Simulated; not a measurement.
# C₂H₂BBr: a spread of methods and bases

Aim: run C₂H₂BBr under a spread of inputs, and see what each costs and gives.

The runs use an electronic-structure code, Gaussian basis; the settings change from run to run.

**1. The molecule**

The structure was relaxed beforehand with PBE0-D4 in a triple-zeta def2 set.

6 atoms, charge 0, spin multiplicity 1.

Atoms are counted from 1 here; the program's logs count them from 0.

Bond lengths: Br1–B2 1.883 Å, B2–C3 1.462 Å, B2–C4 1.462 Å, C3–C4 1.350 Å, C3–H5 1.081 Å, C4–H6 1.081 Å. Angles: Br1–B2–C3 152.5°, Br1–B2–C4 152.5°, C3–B2–C4 55.0°, B2–C3–C4 62.5°, B2–C3–H5 159.0°, C4–C3–H5 138.5°, B2–C4–C3 62.5°, B2–C4–H6 159.0°, C3–C4–H6 138.5°.

**2. revPBE/STO-3G**

Options: density fitting with cc-pVTZ-jkfit, D3(BJ) with three-body dispersion.

File in.yaml:

```yaml
crystal:
  periodic: [false, false, false]
  atoms:
    - {symbol: Br, position_ang: [-1.270008, -2.244215, 0.716516]}
    - {symbol: B, position_ang: [-0.370129, -0.670337, 0.206192]}
    - {symbol: C, position_ang: [0.841711, 0.117263, -0.012979]}
    - {symbol: C, position_ang: [-0.343067, 0.708960, -0.277239]}
    - {symbol: H, position_ang: [1.894493, 0.361604, -0.048793]}
    - {symbol: H, position_ang: [-0.710901, 1.662724, -0.629895]}
basis:
  gaussian: {orbitals: STO-3G, fitting: {mean_field: cc-pVTZ-jkfit}}
hamiltonian: {xc: {name: revPBE}, dispersion: d3bjatm}
output: {forces: true}
```

On the command line:

```
$ dft run in.yaml --threads 2 --pin off --events-out ev --progress --plain --max-ram 4352MiB
```

Standard output:

```text
Functional definition: revPBE
  name "revPBE"
  cite "Zhang & Yang, Phys. Rev. Lett. 80, 890 (1998) doi:10.1103/PhysRevLett.80.890"
  cite "Perdew, Burke & Ernzerhof, Phys. Rev. Lett. 77, 3865 (1996) doi:10.1103/PhysRevLett.77.3865"
  parameter kappa = 1.245
  parameter beta = 0.06672455060314922
  exchange = pbe_x(kappa = kappa, mu = beta*pi^2/3)
  correlation = pbe_c(beta = beta)
504 factors; integrals over basis functions are off by at most 1.9e-2 eV
mean field evaluation 1: about -72021.4245 eV, gradient 7.3e0 eV
mean field evaluation 2: about -72021.2295 eV, gradient 1.1e1 eV
mean field evaluation 4: about -72021.6063 eV, gradient 3.3e-1 eV
mean field evaluation 8: about -72021.6053 eV, gradient 9.2e-3 eV
mean field -72021.60534324 eV, -2646.7451783666 hartree, gradient 1.0e-5 eV, S^2 0.000000; 0 other end points of the search recorded, 0 dependent functions left out
the calculation of the forces begins
reference -72021.60536567 eV, -2646.7451791909 hartree; 27, 27 occupied and 8, 8 virtual orbitals, 504 factors
Total energy: -72021.90204063 eV, -2646.7560817946 hartree
Atom 0 at    -1.270008    -2.244215     0.716516 Å, force     0.456213     0.797826    -0.258694 eV/Å
Atom 1 at    -0.370129    -0.670337     0.206192 Å, force    -1.049706    -1.835989     0.595310 eV/Å
Atom 2 at     0.841711     0.117263    -0.012979 Å, force     1.064864    -0.513653     0.231136 eV/Å
Atom 3 at    -0.343067     0.708960    -0.277239 Å, force    -1.049042     0.541736    -0.240239 eV/Å
Atom 4 at     1.894493     0.361604    -0.048793 Å, force     0.965388     0.167091    -0.012829 eV/Å
Atom 5 at    -0.710901     1.662724    -0.629895 Å, force    -0.387717     0.842989    -0.314684 eV/Å
Dipole moment:     0.158116     0.276561    -0.089673 e Å
```

It took 0.45 s on 2 threads of Arm Neoverse V1, shared host.

Largest force 2.197 eV/Å, dipole 1.59 D.

**3. PBE0-DH/6-31G***

Set apart from the defaults: atoms shaken by 0.15 Å, high accuracy.

File in.yaml:

```yaml
crystal:
  periodic: [false, false, false]
  atoms:
    - {symbol: Br, position_ang: [-1.175140, -2.263698, 0.915501]}
    - {symbol: B, position_ang: [-0.467141, -0.706223, 0.278931]}
    - {symbol: C, position_ang: [0.812707, 0.296105, -0.061040]}
    - {symbol: C, position_ang: [-0.328105, 0.705959, -0.465474]}
    - {symbol: H, position_ang: [2.145361, 0.285605, -0.071590]}
    - {symbol: H, position_ang: [-0.593921, 1.782699, -0.648373]}
basis:
  gaussian: {orbitals: "6-31G*"}
hamiltonian: {xc: {name: PBE0-DH}}
accuracy: high
output: {forces: true}
```

Launched as before.

Standard output, shortened:

```text
Functional definition: PBE0-DH
  name "PBE0-DH"
  cite "Brémond & Adamo, J. Chem. Phys. 135, 024106 (2011) doi:10.1063/1.3604569"
  cite "Perdew, Burke & Ernzerhof, Phys. Rev. Lett. 77, 3865 (1996) doi:10.1103/PhysRevLett.77.3865"
[...]
1680 factors; integrals over basis functions are off by at most 5.1e-9 eV
[...]
mean field -72801.39929054 eV, -2675.4020773665 hartree, gradient 4.7e-8 eV, S^2 0.000000; 0 other end points of the search recorded, 0 dependent functions left out
12 core orbitals not correlated: weight in the atoms' cores, before any rotation towards them, 1.000 or more for the frozen orbitals, at most 0.000 for the correlated occupied ones
reference -72801.39929176 eV, -2675.4020774114 hartree; 15, 15 occupied and 57, 57 virtual orbitals, 1680 factors
second order -19.75546269 eV of doubles, -0.00000000 eV of singles
[...]
Total energy: -72803.86872460 eV, -2675.4928273943 hartree
Atom 0 at    -1.175140    -2.263698     0.915501 Å, force    -0.531039    -0.676896     0.320027 eV/Å
Atom 1 at    -0.467141    -0.706223     0.278931 Å, force     3.873085     5.492927    -2.671015 eV/Å
Atom 2 at     0.812707     0.296105    -0.061040 Å, force     6.046446    -6.351312     2.067570 eV/Å
Atom 3 at    -0.328105     0.705959    -0.465474 Å, force    -4.104267     2.005395     0.935121 eV/Å
Atom 4 at     2.145361     0.285605    -0.071590 Å, force    -4.732920     0.852880     0.072851 eV/Å
Atom 5 at    -0.593921     1.782699    -0.648373 Å, force    -0.551306    -1.322994    -0.724553 eV/Å
Dipole moment:     0.152599     0.176784    -0.024170 e Å
```

Wall time 12 s (2 threads of Arm Neoverse V1, shared host).

Largest force 9.010 eV/Å, dipole 1.13 D.

**4. SPW92/aug-pcseg-2**

File in.yaml:

```yaml
crystal:
  periodic: [false, false, false]
  atoms:
    - {symbol: Br, position_ang: [-1.270008, -2.244215, 0.716516]}
    - {symbol: B, position_ang: [-0.370129, -0.670337, 0.206192]}
    - {symbol: C, position_ang: [0.841711, 0.117263, -0.012979]}
    - {symbol: C, position_ang: [-0.343067, 0.708960, -0.277239]}
    - {symbol: H, position_ang: [1.894493, 0.361604, -0.048793]}
    - {symbol: H, position_ang: [-0.710901, 1.662724, -0.629895]}
basis:
  gaussian: {orbitals: aug-pcseg-2}
hamiltonian: {xc: {name: SPW92}}
```

Launched as before.

Standard output:

```text
Functional definition: SPW92
  name "SPW92"
  cite "Dirac, Proc. Camb. Phil. Soc. 26, 376 (1930) doi:10.1017/S0305004100016108"
  cite "Slater, Phys. Rev. 81, 385 (1951) doi:10.1103/PhysRev.81.385"
  cite "Perdew & Wang, Phys. Rev. B 45, 13244 (1992) doi:10.1103/PhysRevB.45.13244"
  exchange = slater_x
  correlation = pw_c
1146 factors; their error is unknown
mean field evaluation 1: about -72692.4520 eV, gradient 7.6e1 eV
mean field evaluation 2: about -72609.7456 eV, gradient 1.7e2 eV
mean field evaluation 4: about -72706.2206 eV, gradient 1.6e1 eV
mean field evaluation 8: about -72706.9866 eV, gradient 3.8e-2 eV
mean field evaluation 16: about -72706.9185 eV, gradient 1.9e-5 eV
mean field -72706.91851721 eV, -2671.9299729882 hartree, gradient 1.9e-5 eV, S^2 0.000000; 0 other end points of the search recorded, 0 dependent functions left out
reference -72706.91857334 eV, -2671.9299750506 hartree; 27, 27 occupied and 216, 216 virtual orbitals, 1146 factors
Total energy: -72706.91857334 eV, -2671.9299750506 hartree
```

Wall time 2.2 s (2 threads of Arm Neoverse V1, shared host).

**5. revPBE0/def2-mTZVPP**

Options: a point charge of 2.00 e beside it, D3(BJ) with three-body dispersion, relativity set to none.

in.yaml, as its differences from that of step 4:

```diff
@@ -10,3 +10,4 @@
 basis:
-  gaussian: {orbitals: aug-pcseg-2}
-hamiltonian: {xc: {name: SPW92}}
+  gaussian: {orbitals: def2-mTZVPP, point_charges: [{charge: 2.00, position_ang: [6.429, -0.459, 0.192]}]}
+hamiltonian: {xc: {name: revPBE0}, dispersion: d3bjatm, pseudopotentials: {relativity: none}}
+output: {forces: true}
```

Same command.

Standard output, shortened:

```text
Functional definition: revPBE0
  name "revPBE0"
  cite "Zhang & Yang, Phys. Rev. Lett. 80, 890 (1998) doi:10.1103/PhysRevLett.80.890"
  cite "Adamo & Barone, J. Chem. Phys. 110, 6158 (1999) doi:10.1063/1.478522"
  cite "Perdew, Burke & Ernzerhof, Phys. Rev. Lett. 77, 3865 (1996) doi:10.1103/PhysRevLett.77.3865"
[...]
941 factors; integrals over basis functions are off by at most 1.1e-3 eV
[...]
mean field -72823.28317165 eV, -2676.2062951640 hartree, gradient 2.3e-5 eV, S^2 0.000000; 0 other end points of the search recorded, 0 dependent functions left out
[...]
reference -72823.28320289 eV, -2676.2062963121 hartree; 27, 27 occupied and 76, 76 virtual orbitals, 941 factors
Total energy: -72823.54539174 eV, -2676.2159315745 hartree
Atom 0 at    -1.270008    -2.244215     0.716516 Å, force     0.083937     0.094460    -0.031452 eV/Å
Atom 1 at    -0.370129    -0.670337     0.206192 Å, force    -0.272996    -0.513555     0.172460 eV/Å
Atom 2 at     0.841711     0.117263    -0.012979 Å, force     0.084968    -0.026365    -0.002587 eV/Å
Atom 3 at    -0.343067     0.708960    -0.277239 Å, force     0.125976     0.342478    -0.116867 eV/Å
Atom 4 at     1.894493     0.361604    -0.048793 Å, force     0.068047     0.159197    -0.040860 eV/Å
Atom 5 at    -0.710901     1.662724    -0.629895 Å, force    -0.066583    -0.020714     0.008232 eV/Å
Dipole moment:    -0.147356     0.306880    -0.107355 e Å
```

Wall time 2 s (2 threads of Arm Neoverse V1, shared host).

Largest force 0.607 eV/Å, dipole 1.71 D.

**6. r2SCAN0/x2c-TZVPPall**

Set apart from the defaults: unrestricted orbitals, atoms shaken by 0.15 Å.

File in.yaml:

```yaml
crystal:
  periodic: [false, false, false]
  atoms:
    - {symbol: Br, position_ang: [-1.346385, -2.031596, 0.740702]}
    - {symbol: B, position_ang: [-0.469506, -0.785711, 0.281666]}
    - {symbol: C, position_ang: [0.769703, 0.209440, 0.181025]}
    - {symbol: C, position_ang: [-0.579499, 0.909007, -0.411428]}
    - {symbol: H, position_ang: [1.892850, 0.336185, -0.069741]}
    - {symbol: H, position_ang: [-0.693238, 1.627981, -0.636944]}
basis:
  gaussian: {orbitals: x2c-TZVPPall}
magnetization: {spin_polarized: true, initial_magnetization: 0}
hamiltonian: {xc: {name: r2SCAN0}}
output: {forces: true}
```

Launched as before.

Standard output, shortened:

```text
Functional definition: r2SCAN0
  name "r2SCAN0"
  cite "Bursch, Neugebauer, Ehlert & Grimme, J. Chem. Phys. 156, 134105 (2022) doi:10.1063/5.0086040"
  cite "Furness, Kaplan, Ning, Perdew & Sun, J. Phys. Chem. Lett. 11, 8208 (2020) doi:10.1021/acs.jpclett.0c02405"
  cite "Furness, Kaplan, Ning, Perdew & Sun, J. Phys. Chem. Lett. 11, 9248 (2020) doi:10.1021/acs.jpclett.0c03077"
  parent r2scan
[...]
1062 factors; their error is unknown
[...]
mean field -73693.52096060 eV, -2708.1869440393 hartree, gradient 4.0e-6 eV, S^2 0.000000; 1 other end points of the search recorded, 0 dependent functions left out
[...]
reference -73693.52096997 eV, -2708.1869443839 hartree; 27, 27 occupied and 142, 142 virtual orbitals, 1062 factors
Total energy: -73693.52096997 eV, -2708.1869443839 hartree
Relativity: scalar
Atom 0 at    -1.346385    -2.031596     0.740702 Å, force    -6.015997    -8.824662     3.093556 eV/Å
Atom 1 at    -0.469506    -0.785711     0.281666 Å, force     8.020880    14.649759    -4.605104 eV/Å
Atom 2 at     0.769703     0.209440     0.181025 Å, force    -5.547747     0.522754    -3.746974 eV/Å
Atom 3 at    -0.579499     0.909007    -0.411428 Å, force    10.283026   -36.061472    14.171800 eV/Å
Atom 4 at     1.892850     0.336185    -0.069741 Å, force    -2.132966     0.070888     0.994550 eV/Å
Atom 5 at    -0.693238     1.627981    -0.636944 Å, force    -4.607196    29.642733    -9.907828 eV/Å
Dipole moment:     0.021222    -0.134312    -0.008144 e Å
```

It took 25 s on 2 threads of Arm Neoverse V1, shared host; peak memory 0.74 GiB.

Largest force 40.088 eV/Å, dipole 0.65 D, ⟨S²⟩ 0.000.

**7. B2PLYP/ANO-RCC-VTZP**

Options: charge +1, multiplicity 2, relativity set to scalar.

File in.yaml:

```yaml
crystal:
  periodic: [false, false, false]
  atoms:
    - {symbol: Br, position_ang: [-1.270008, -2.244215, 0.716516]}
    - {symbol: B, position_ang: [-0.370129, -0.670337, 0.206192]}
    - {symbol: C, position_ang: [0.841711, 0.117263, -0.012979]}
    - {symbol: C, position_ang: [-0.343067, 0.708960, -0.277239]}
    - {symbol: H, position_ang: [1.894493, 0.361604, -0.048793]}
    - {symbol: H, position_ang: [-0.710901, 1.662724, -0.629895]}
basis:
  gaussian: {orbitals: ANO-RCC-VTZP}
total_charge: 1
magnetization: {spin_polarized: true, initial_magnetization: 1}
hamiltonian: {xc: {name: B2PLYP}, pseudopotentials: {relativity: scalar}}
```

Launched as before.

Standard output, shortened:

```text
Functional definition: B2PLYP
  name "B2PLYP"
  cite "Grimme, J. Chem. Phys. 124, 034108 (2006) doi:10.1063/1.2148954"
  cite "Becke, Phys. Rev. A 38, 3098 (1988) doi:10.1103/PhysRevA.38.3098"
  cite "Lee, Yang & Parr, Phys. Rev. B 37, 785 (1988) doi:10.1103/PhysRevB.37.785"
[...]
1008 factors; integrals over basis functions are off by at most 8.5e-4 eV
[...]
mean field -73675.52234204 eV, -2707.5255070074 hartree, gradient 7.9e-6 eV, S^2 0.761339; 4 other end points of the search recorded, 0 dependent functions left out
12 core orbitals not correlated: weight in the atoms' cores, before any rotation towards them, 1.000 or more for the frozen orbitals, at most 0.000 for the correlated occupied ones
reference -73675.52249327 eV, -2707.5255125650 hartree; 15, 14 occupied and 134, 135 virtual orbitals, 1008 factors
second order -20.04581457 eV of doubles, -0.00000000 eV of singles
Total energy: -73680.93486321 eV, -2707.7244134915 hartree
Relativity: scalar
```

Run time: 23 s. Hardware: 2 threads of Arm Neoverse V1, shared host; peak memory 0.58 GiB.

⟨S²⟩ 0.761.

**8. B97/cc-pVDZ**

Set apart from the defaults: multiplicity 3, a grid of angular degree 11, a point charge of 0.50 e beside it.

in.yaml, as its differences from that of step 7:

```diff
@@ -10,5 +10,5 @@
 basis:
-  gaussian: {orbitals: ANO-RCC-VTZP}
-total_charge: 1
-magnetization: {spin_polarized: true, initial_magnetization: 1}
-hamiltonian: {xc: {name: B2PLYP}, pseudopotentials: {relativity: scalar}}
+  gaussian: {orbitals: cc-pVDZ, final_grid: {core_spheres: 5, valence_spheres: 4, degree: 11}, point_charges: [{charge: 0.50, position_ang: [6.242, -0.396, 0.981]}]}
+magnetization: {spin_polarized: true, initial_magnetization: 2}
+hamiltonian: {xc: {name: B97}}
+output: {forces: true}
```

Same command.

Standard output, shortened:

```text
Functional definition: B97
  name "B97"
  cite "Becke, J. Chem. Phys. 107, 8554 (1997) doi:10.1063/1.475007"
[...]
      + integral(e_c_pw_opposite_spin*poly(b97_u_opposite, cos0, cos1, cos2))
798 factors; integrals over basis functions are off by at most 1.1e-3 eV
[...]
mean field -72818.43209038 eV, -2676.0280212153 hartree, gradient 2.7e-5 eV, S^2 2.014195; 6 other end points of the search recorded, 0 dependent functions left out
[...]
reference -72818.43210213 eV, -2676.0280216473 hartree; 28, 26 occupied and 51, 53 virtual orbitals, 798 factors
Total energy: -72818.43210213 eV, -2676.0280216473 hartree
Atom 0 at    -1.270008    -2.244215     0.716516 Å, force     0.268921     0.488782    -0.159096 eV/Å
Atom 1 at    -0.370129    -0.670337     0.206192 Å, force    -2.080629    -3.543049     1.142695 eV/Å
Atom 2 at     0.841711     0.117263    -0.012979 Å, force     4.216720     0.524675     0.029634 eV/Å
Atom 3 at    -0.343067     0.708960    -0.277239 Å, force    -1.739101     3.483990    -1.305271 eV/Å
Atom 4 at     1.894493     0.361604    -0.048793 Å, force     0.335160    -0.800298     0.285375 eV/Å
Atom 5 at    -0.710901     1.662724    -0.629895 Å, force    -0.999133    -0.151654     0.004586 eV/Å
Dipole moment:    -0.148703    -0.122188     0.031835 e Å
```

It took 4 s on 2 threads of Arm Neoverse V1, shared host.

Largest force 4.265 eV/Å, dipole 0.94 D, ⟨S²⟩ 2.014.

**9. PBE0-DH/cc-pVTZ-DK**

Set apart from the defaults: multiplicity 3, coordinates scaled by 1.12, the search for lower states set to off.

File in.yaml:

```yaml
crystal:
  periodic: [false, false, false]
  atoms:
    - {symbol: Br, position_ang: [-1.422409, -2.513521, 0.802498]}
    - {symbol: B, position_ang: [-0.414544, -0.750778, 0.230935]}
    - {symbol: C, position_ang: [0.942716, 0.131334, -0.014537]}
    - {symbol: C, position_ang: [-0.384235, 0.794035, -0.310508]}
    - {symbol: H, position_ang: [2.121833, 0.404997, -0.054649]}
    - {symbol: H, position_ang: [-0.796209, 1.862251, -0.705483]}
basis:
  gaussian: {orbitals: cc-pVTZ-DK}
magnetization: {spin_polarized: true, initial_magnetization: 2}
hamiltonian: {xc: {name: PBE0-DH}}
scf: {lower_state_search: off}
output: {forces: true}
```

Launched as before.

Standard output, shortened:

```text
Functional definition: PBE0-DH
  name "PBE0-DH"
  cite "Brémond & Adamo, J. Chem. Phys. 135, 024106 (2011) doi:10.1063/1.3604569"
  cite "Perdew, Burke & Ernzerhof, Phys. Rev. Lett. 77, 3865 (1996) doi:10.1103/PhysRevLett.77.3865"
[...]
971 factors; integrals over basis functions are off by at most 9.6e-4 eV
[...]
mean field -73681.12015119 eV, -2707.7312226992 hartree, gradient 2.8e-6 eV, S^2 2.017854; 0 other end points of the search recorded, 0 dependent functions left out
12 core orbitals not correlated: weight in the atoms' cores, before any rotation towards them, 1.000 or more for the frozen orbitals, at most 0.000 for the correlated occupied ones
reference -73681.12016817 eV, -2707.7312233233 hartree; 16, 14 occupied and 133, 135 virtual orbitals, 971 factors
second order -19.61120638 eV of doubles, -0.00000000 eV of singles
[...]
Total energy: -73683.57156897 eV, -2707.8213106410 hartree
Relativity: scalar
Atom 0 at    -1.422409    -2.513521     0.802498 Å, force     1.618370     2.830443    -0.917762 eV/Å
Atom 1 at    -0.414544    -0.750778     0.230935 Å, force     0.730423     1.277758    -0.414287 eV/Å
Atom 2 at     0.942716     0.131334    -0.014537 Å, force     2.947819    -1.525592     0.676276 eV/Å
Atom 3 at    -0.384235     0.794035    -0.310508 Å, force    -2.995795     1.442179    -0.649232 eV/Å
Atom 4 at     2.121833     0.404997    -0.054649 Å, force    -3.418661    -0.879751     0.146633 eV/Å
Atom 5 at    -0.796209     1.862251    -0.705483 Å, force     1.117844    -3.145037     1.158372 eV/Å
Dipole moment:     0.132766     0.232228    -0.075298 e Å
Checks for a lower state left out: starts, cluster_reference, orbital_swaps, neighbouring_geometries, increment
```

It took 24 s on 2 threads of Arm Neoverse V1, shared host; peak memory 0.84 GiB.

Largest force 3.533 eV/Å, dipole 1.33 D, ⟨S²⟩ 2.018.

**10. wB97/ANO-RCC-VTZP**

Options: atoms shaken by 0.15 Å, a grid of angular degree 11, relativity set to scalar.

File in.yaml:

```yaml
crystal:
  periodic: [false, false, false]
  atoms:
    - {symbol: Br, position_ang: [-1.558177, -2.741053, 0.501309]}
    - {symbol: B, position_ang: [-0.151297, -0.677307, 0.413423]}
    - {symbol: C, position_ang: [0.847361, 0.119190, 0.057622]}
    - {symbol: C, position_ang: [-0.144428, 0.800404, -0.295850]}
    - {symbol: H, position_ang: [2.131726, 0.435973, 0.001746]}
    - {symbol: H, position_ang: [-0.426185, 1.679422, -0.372922]}
basis:
  gaussian: {orbitals: ANO-RCC-VTZP, final_grid: {core_spheres: 5, valence_spheres: 4, degree: 11}}
hamiltonian: {xc: {name: wB97}, pseudopotentials: {relativity: scalar}}
output: {forces: true}
```

Same command.

Standard output, shortened:

```text
Functional definition: wB97
  name "wB97"
  cite "Chai & Head-Gordon, J. Chem. Phys. 128, 084106 (2008) doi:10.1063/1.2834918"
  cite "Becke, J. Chem. Phys. 107, 8554 (1997) doi:10.1063/1.475007"
[...]
  # The coefficients of nought are those of the uniform gas.
[...]
      + integral(e_c_pw_opposite_spin*poly(b97_u_opposite, 1, cos1, cos2, cos3, cos4))
1212 factors; their error is unknown
381 factors; integrals over basis functions are off by at most 4.4e-5 eV
[...]
mean field -73705.28203821 eV, -2708.6191556695 hartree, gradient 7.9e-5 eV, S^2 0.000000; 0 other end points of the search recorded, 0 dependent functions left out
[...]
reference -73705.28202162 eV, -2708.6191550599 hartree; 27, 27 occupied and 134, 134 virtual orbitals, 1212 factors
Total energy: -73705.28202162 eV, -2708.6191550599 hartree
Relativity: scalar
Atom 0 at    -1.558177    -2.741053     0.501309 Å, force     2.229857     3.150819     0.090409 eV/Å
Atom 1 at    -0.151297    -0.677307     0.413423 Å, force    -7.940326    -3.079079    -1.138748 eV/Å
Atom 2 at     0.847361     0.119190     0.057622 Å, force    15.751441     1.840316    -0.442584 eV/Å
Atom 3 at    -0.144428     0.800404    -0.295850 Å, force    -3.400338    -8.865372     2.924750 eV/Å
Atom 4 at     2.131726     0.435973     0.001746 Å, force    -3.934806    -1.278699     0.354156 eV/Å
Atom 5 at    -0.426185     1.679422    -0.372922 Å, force    -2.705827     8.232016    -1.787984 eV/Å
Dipole moment:     0.368549     0.690329    -0.055252 e Å
```

Wall time 8.5 s (2 threads of Arm Neoverse V1, shared host).

Largest force 15.865 eV/Å, dipole 3.77 D.

**11. All runs side by side**

```csv
level,charge,multiplicity,geometry,functions,energy (eV),time
revPBE/STO-3G,0,1,relaxed,35,-72021.902,0.45 s
PBE0-DH/6-31G*,0,1,shaken,84,-72803.869,12 s
SPW92/aug-pcseg-2,0,1,relaxed,243,-72706.919,2.2 s
revPBE0/def2-mTZVPP,0,1,"relaxed, point charge",103,-72823.545,2 s
r2SCAN0/x2c-TZVPPall,0,1,shaken,169,-73693.521,25 s
B2PLYP/ANO-RCC-VTZP,1,2,relaxed,161,-73680.935,23 s
B97/cc-pVDZ,0,3,"relaxed, point charge",79,-72818.432,4 s
PBE0-DH/cc-pVTZ-DK,0,3,scaled,161,-73683.572,24 s
wB97/ANO-RCC-VTZP,0,1,shaken,161,-73705.282,8.5 s
```

**12. What came out**

| quantity | value |
| --- | --- |
| runs | 9 |
| quickest | revPBE/STO-3G, 0.45 s |
| slowest | r2SCAN0/x2c-TZVPPall, 25 s |
| spread of total energies, same state and geometry | 685.0 eV |

**Reading.** Run time spans a factor of 54, from revPBE/STO-3G to r2SCAN0/x2c-TZVPPall. The jobs differ in tasks and options as well as level. Total energies at one charge and spin differ by 685 eV between levels, so only differences within one level mean anything. At the PBE0-D4/def2-TZVP geometry and in the same state, runs without warnings or point charges leave forces up to 2.20 eV/Å (revPBE/STO-3G), against 40.1 eV/Å where the atoms were moved.
